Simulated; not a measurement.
Runs of the program on Mn2Ge. It takes space group F-43m (No. 216, cubic). The conventional cell has a = 5.462 Å, b = 5.462 Å, c = 5.462 Å, α = 90.00°, β = 90.00°, γ = 90.00°. Around Ge (site symmetry -43m) lie 4 Mn at 2.37 Å. Mn (site symmetry -43m) has 4 Mn at 2.37 Å as nearest neighbours. Mn (site symmetry -43m) has 4 Ge at 2.37 Å and 4 Mn at 2.37 Å as nearest neighbours. The cell comes from a database or a generator and needn't be the stable form of this composition.

| task | level | cutoff (eV) | points for each segment of the path | gap on the mesh (eV) | pressure (GPa) | moment (μB) |
| --- | --- | --- | --- | --- | --- | --- |
| band structure | HSEsol | 420 | 4 | none | 29.5 | 0.14 |
| band structure | HSE03 | 420 | 4 | none | 35.2 | 0.38 |
| single point | r2SCANh | 500 | - | none | (a) | 4.14 |
| single point | PBEsol0 | 420 | - | none | 29.5 | 0.09 |
| single point | r2SCAN50 | 500 | - | none | 43.6 | 4.00 |

Alike in all rows: potentials or basis built-in PAW; spin collinear, ferromagnetic start; cell as given; k mesh 4 × 4 × 4; smearing fermi-dirac 0.05 eV; the mesh is coarse, so values aren't converged.

Estimate the missing entries.

(a) 21.5.

Caveats: all runs use coarse meshes; the magnetic or orbital state may not be the lowest; the PAW data sets come from PBE, with cores solved anew for the run's functional, which leaves a small shift of forces and pressure; the thresholds are loose for stress; the pressure on the cell as given is tens of GPa (some runs); the starting moments weren't kept (some runs); so large a pressure means that the cell lies far from this level's equilibrium, or that cutoff or potentials fall short (some runs).

A k mesh can miss the band edges, and the runs leave out spin-orbit coupling on Ge.

A gap of «none» marks a metal or a gap under the smearing width.

Wall times with 3 atoms in the input: r2SCANh single point, 46 s on one NVIDIA H100 GPU, with 2 threads; r2SCAN50 single point, 62 s on one NVIDIA H100 GPU, with 2 threads; HSEsol band structure, 78 s on one NVIDIA H100 GPU, with 2 threads; PBEsol0 single point, 84 s on 2 threads; HSE03 band structure, 2.6 min on one NVIDIA H100 GPU, with 2 threads. They ran on 2 threads of AMD EPYC 7R13 (Zen 3) or Arm Neoverse V2, plus one NVIDIA H100 GPU for 4 of the runs. The times give a sense of scale, and aren't a controlled comparison. The hosts were shared, so the times are rough. The program was a development build.
